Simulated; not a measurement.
# CdPd: response to strain

CdPd is deformed so: equal xx and yy strain of -1 %. What stress and forces result, by LAPW, PAW and all-electron datasets made for the crystal?

Method: DFT PBEsol, scalar-relativistic.

## (1) The starting structure

Symmetry: P4/mmm, No. 123, tetragonal system. The conventional cell has a = 3.028 Å, b = 3.028 Å, c = 3.631 Å, α = 90.00°, β = 90.00°, γ = 90.00°. Around Cd (site symmetry 4/mmm) lie 8 Pd at 2.81 Å and 4 Cd at 3.03 Å. Pd (site symmetry 4/mmm) is surrounded by 8 Cd at 2.81 Å and 4 Pd at 3.03 Å.

As a file:

```cif
data_structure
_symmetry_space_group_name_H-M 'P 1'
_symmetry_Int_Tables_number 1
_cell_length_a 3.0276
_cell_length_b 3.0276
_cell_length_c 3.6310
_cell_angle_alpha 90.000
_cell_angle_beta 90.000
_cell_angle_gamma 90.000
_cell_volume 33.28
loop_
_atom_site_label
_atom_site_type_symbol
_atom_site_fract_x
_atom_site_fract_y
_atom_site_fract_z
_atom_site_occupancy
Cd1 Cd 0.00000 0.00000 0.00000 1
Pd1 Pd 0.50000 0.50000 0.50000 1
```

Atoms are numbered in the order of the input: Cd1, Pd2.

## (2) The deformed structure

Space group P4/mmm before, P4/mmm after.

## (3) LAPW, all electrons

File input.yaml:

```yaml
crystal:
  lattice:
    - [2.997324, 0.0, 0.0]
    - [0.0, 2.997324, 0.0]
    - [0.0, 0.0, 3.631]
  atoms:
    - { symbol: Cd, position: [0.0, 0.0, 0.0] }
    - { symbol: Pd, position: [0.5, 0.5, 0.5] }
kpoints:
  mp_grid: { grid: [11, 11, 9] }
  band_path:
    path:
      - [0.0, 0.0, 0.0]
      - [0.0, 0.5, 0.0]
      - [0.5, 0.5, 0.0]
      - [0.0, 0.0, 0.0]
      - [0.0, 0.0, 0.5]
      - [0.0, 0.5, 0.5]
      - [0.5, 0.5, 0.5]
      - [0.0, 0.0, 0.5]
      - [0.0, 0.5, 0.0]
    npoints: 5
scf:
  occupations: { method: fermi_dirac, width: 0.05 }
hamiltonian:
  xc: pbesol
  pseudopotentials: { kind: all_electron, lapw: { basis_error: 0.0005 } }
output:
  forces: true
  stress: true
  eigenvalues: true
```

Command:

```sh
> dft run input.yaml --threads 1 --pin off --max-ram 3072MiB --backend cpu --events-out ev --progress --plain --runs-dir out
```

Output, cut to the lines that bear on the results:

```text
LAPW: plane waves up to 8.554 Å⁻¹, error target 5.0e-4 eV per atom; small_component_spin mean_spin; Pd in spheres of 1.392 Å, 28 of its electrons in bands, Dirac shells []; Cd in spheres of 1.399 Å, 20 of its electrons in bands, Dirac shells []
[...]
Pseudopotentials: kind: all_electron
Pseudopotential: Cd, LAPW, valence charge 20, Koelling and Harmon's equation, gaussian nucleus
Pseudopotential: Pd, LAPW, valence charge 28, Koelling and Harmon's equation, gaussian nucleus
Functional definition: PBEsol
[...]
Crystal: 2 atoms, lattice volume = 32.621 Å³
Basis set: ecut = 278.81183260060925 eV, 345 PW (Γ), exchange–correlation at level 2
Bands: 29, of which v1, the nominal top of the filled ones, is band 24 counted from 1 (23 counted from 0)
Symmetry: 16 space group operations
Space group: P4/mmm (ITA 123), of the structure as read, at distance tolerance 3.2e-5 Å
k-points: 105 of 1089
[...]
SCF iter   1: F=—  HF=-289407.778140 eV  |F-HF|=—  |Δ(HF+E_count)|=         —  Δρ=5.09e-2  dr2=9.79e-1  ethr=2.04e-3  ⟨swp⟩=2.0  Hψ=19969  notcnv=0
[...]
the basis was enlarged: its passes take 86.3 KiB over the memory plan, 1 of 1 planned eigensolver slots
[...]
SCF iter  10: F=-289406.427981 eV  HF=-289406.427981 eV  |F-HF|=1.16e-7  |Δ(HF+E_count)|=   3.00e-8  Δρ=9.84e-6  dr2=7.10e-8  ethr=2.68e-10  ⟨swp⟩=2.0  Hψ=8736  notcnv=0
[...]
NSCF: frozen V_eff on 41 k-points
SCF converged after 10 iterations
Free energy (F): -289406.427981 eV
[...]
E sigma→0 (E₀):  -289406.426386 eV
Entropy (-TS):   -0.003190 eV (-1.595 meV/atom)
Fermi energy:    20.253269 eV
[...]
--- Forces (eV/Å), atoms counted from 1 ---
  atom   1  Cd    -0.00000000     0.00000000     0.00000000
  atom   2  Pd     0.00000000     0.00000000     0.00000000
[...]
--- Stress (GPa, compression-positive) ---
        1.277980      -0.000000      -0.000000
       -0.000000       1.277980      -0.000000
       -0.000000      -0.000000       1.533250
  P = ⅓ Tr σ = 1.3631 GPa (13.631 kbar)
--- Band table (eV; the first three rows and the last of 105) ---
[...]
```

It took 38 s on 1 thread of Intel Xeon Platinum 8488C (Sapphire Rapids), shared host; peak memory 0.59 GiB.

Read from it: pressure 1.36 GPa; no gap.

## (4) PAW on the default files

File input.yaml:

```yaml
crystal:
  lattice:
    - [2.997324, 0.0, 0.0]
    - [0.0, 2.997324, 0.0]
    - [0.0, 0.0, 3.631]
  atoms:
    - { symbol: Cd, position: [0.0, 0.0, 0.0] }
    - { symbol: Pd, position: [0.5, 0.5, 0.5] }
kpoints:
  mp_grid: { grid: [11, 11, 9] }
scf:
  occupations: { method: fermi_dirac, width: 0.05 }
hamiltonian:
  xc: pbesol
  pseudopotentials: { kind: paw }
output:
  forces: true
  stress: true
  eigenvalues: true
  efg: { contact_densities: true }
```

Command:

```sh
> dft run input.yaml --threads 1 --pin off --max-ram 3072MiB --backend cpu --events-out ev --progress --plain --runs-dir out
```

Output, cut to the lines that bear on the results:

```text
Pd, Cd: output.efg is read without spin–orbit coupling, which moves field gradients at and beside such atoms by some per cent and up to a factor of two; PAW files take it under magnetization.noncollinear and magnetization.spin_orbit
[...]
Pseudopotentials: kind: paw
Pseudopotential: Cd, paw, valence charge 20, recommended cutoff 420 eV (normal)
Pseudopotential: Pd, paw, valence charge 18, recommended cutoff 420 eV (normal)
[... 1 set-up line as earlier in the session ...]
[...]
Crystal: 2 atoms, lattice volume = 32.621 Å³
Basis set: ecut = 420 eV, 621 PW (Γ), exchange–correlation on 48×48×50 points (8 copies of the dense FFT grid, shifted against one another)
Bands: 23, of which v1, the nominal top of the filled ones, is band 19 counted from 1 (18 counted from 0)
[... 2 set-up lines as earlier in the session ...]
k-points: 105 of 1089
[...]
Free energy (F): -15091.578195 eV
[...]
E sigma→0 (E₀):  -15091.576598 eV
Entropy (-TS):   -0.003194 eV (-1.597 meV/atom)
Fermi energy:    18.738656 eV
[...]
--- Forces (eV/Å), atoms counted from 1 ---
  atom   1  Cd    -0.00000000     0.00000000     0.00000000
  atom   2  Pd     0.00000000    -0.00000000    -0.00000000
[...]
--- Stress (GPa, compression-positive) ---
        1.306863      -0.000000      -0.000000
       -0.000000       1.306863      -0.000000
       -0.000000      -0.000000       1.549455
  P = ⅓ Tr σ = 1.3877 GPa (13.877 kbar)
--- PAW observables at the nuclei: V_zz in 10²¹ V/m², potentials from the cell's mean, atoms counted from 1 ---
  atom   1  Cd V_zz =    -4.053705   η = 0.0000   by run symmetry: allowed
            electrostatic potential = -7715.331809 V   contact ρ = 1034405.107159 e/Å³
  atom   2  Pd V_zz =    +4.127126   η = 0.0000   by run symmetry: allowed
            electrostatic potential = -7254.198261 V   contact ρ = 864331.569168 e/Å³
--- Band table (eV; the first three rows and the last of 105) ---
[... band rows left out ...]
[...]
```

Wall time 5.2 s (1 thread of Intel Xeon Platinum 8488C (Sapphire Rapids), shared host); peak memory 0.44 GiB.

Result: pressure 1.39 GPa; no gap; Vzz Cd1 -4.05 (η = 0.00), Pd2 4.13 (η = 0.00) (10²¹ V/m²).

## (5) Datasets made for this crystal

input.yaml, as its differences from that of step 4:

```diff
@@ -14,3 +14,3 @@
   xc: pbesol
-  pseudopotentials: { kind: paw }
+  pseudopotentials: { kind: all_electron, datasets: crystal }
 output:
```

Command:

```sh
> dft run input.yaml --threads 1 --pin off --max-ram 3072MiB --backend cpu --events-out ev --progress --plain --runs-dir out
```

Output, cut to the lines that bear on the results:

```text
[...]
Pd, Cd: output.efg is read without spin–orbit coupling, which moves field gradients at and beside such atoms by some per cent and up to a factor of two; PAW files take it under magnetization.noncollinear and magnetization.spin_orbit
[...]
[... 1 set-up line as earlier in the session ...]
Pseudopotential: Cd, paw, valence charge 20, recommended cutoff 260 eV (normal), Koelling and Harmon's equation, gaussian nucleus
Pseudopotential: Pd, paw, valence charge 18, recommended cutoff 260 eV (normal), Koelling and Harmon's equation, gaussian nucleus
[... 1 set-up line as earlier in the session ...]
[...]
Crystal: 2 atoms, lattice volume = 32.621 Å³
Basis set: ecut = 260 eV, 293 PW (Γ), exchange–correlation on 32×32×40 points (8 copies of the dense FFT grid, shifted against one another)
Bands: 15, of which v1, the nominal top of the filled ones, is band 11 counted from 1 (10 counted from 0)
[...]
  atom   1  Cd    -0.00000000     0.00000000     0.00000000
  atom   2  Pd     0.00000000    -0.00000000    -0.00000000
[...]
--- Stress (GPa, compression-positive) ---
        1.278222      -0.000000      -0.000000
       -0.000000       1.278222      -0.000000
       -0.000000      -0.000000       1.533236
  P = ⅓ Tr σ = 1.3632 GPa (13.632 kbar)
  It holds what live shells' own plane waves past their cutoff add
--- PAW observables at the nuclei: V_zz in 10²¹ V/m², potentials from the cell's mean, atoms counted from 1 ---
  atom   1  Cd V_zz =    -4.144633   η = 0.0000   by run symmetry: allowed
            electrostatic potential = -7713.376816 V   contact ρ = 1034375.292102 e/Å³
  atom   2  Pd V_zz =    +4.067334   η = 0.0000   by run symmetry: allowed
            electrostatic potential = -7252.364914 V   contact ρ = 864333.610977 e/Å³
--- Band table (eV; the first three rows and the last of 105) ---
  k-point 0: bands = ["10.8106", "10.9567", "11.4821", "11.9250", "11.9250", "12.2034", "16.6279", "17.0526", "18.5272", "18.5272", "18.8211", "23.1996", "28.5385"]
[...]
```

Wall time 13 s (1 thread of Intel Xeon Platinum 8488C (Sapphire Rapids), shared host); peak memory 0.66 GiB.

In short: pressure 1.36 GPa; no gap; Vzz Cd1 -4.14 (η = 0.00), Pd2 4.07 (η = 0.00) (10²¹ V/m²).

## (6) Side by side

Stress (GPa, compression positive):

```tsv
method	xx	yy	zz	yz	xz	xy
LAPW	1.28	1.28	1.53	0.00	0.00	0.00
PAW	1.31	1.31	1.55	0.00	0.00	0.00
crystal datasets	1.28	1.28	1.53	0.00	0.00	0.00
```

| method | pressure (GPa) | Vzz Cd1 (10²¹ V/m²) | Vzz Pd2 (10²¹ V/m²) | SCF cycles, all passes |
| --- | --- | --- | --- | --- |
| LAPW | 1.36 | – | – | 10 |
| PAW | 1.39 | -4.05 | 4.13 | 7 |
| crystal datasets | 1.36 | -4.14 | 4.07 | 9 |

## (7) Results

```
                                 quantity                                           value
                                 pressure  LAPW 1.36, PAW 1.39, crystal datasets 1.36 GPa
largest shear or deviatoric stress (LAPW)                                        0.17 GPa
```

In words: The largest part of the stress beyond the pressure is 0.17 GPa in size, in the zz component; the atoms are carried along and not relaxed. No run of the undeformed cell stands beside it, so the pressure holds what the given cell had before the change. PAW: stress within 0.03 GPa of LAPW. Crystal datasets: stress within 0.01 GPa of LAPW.
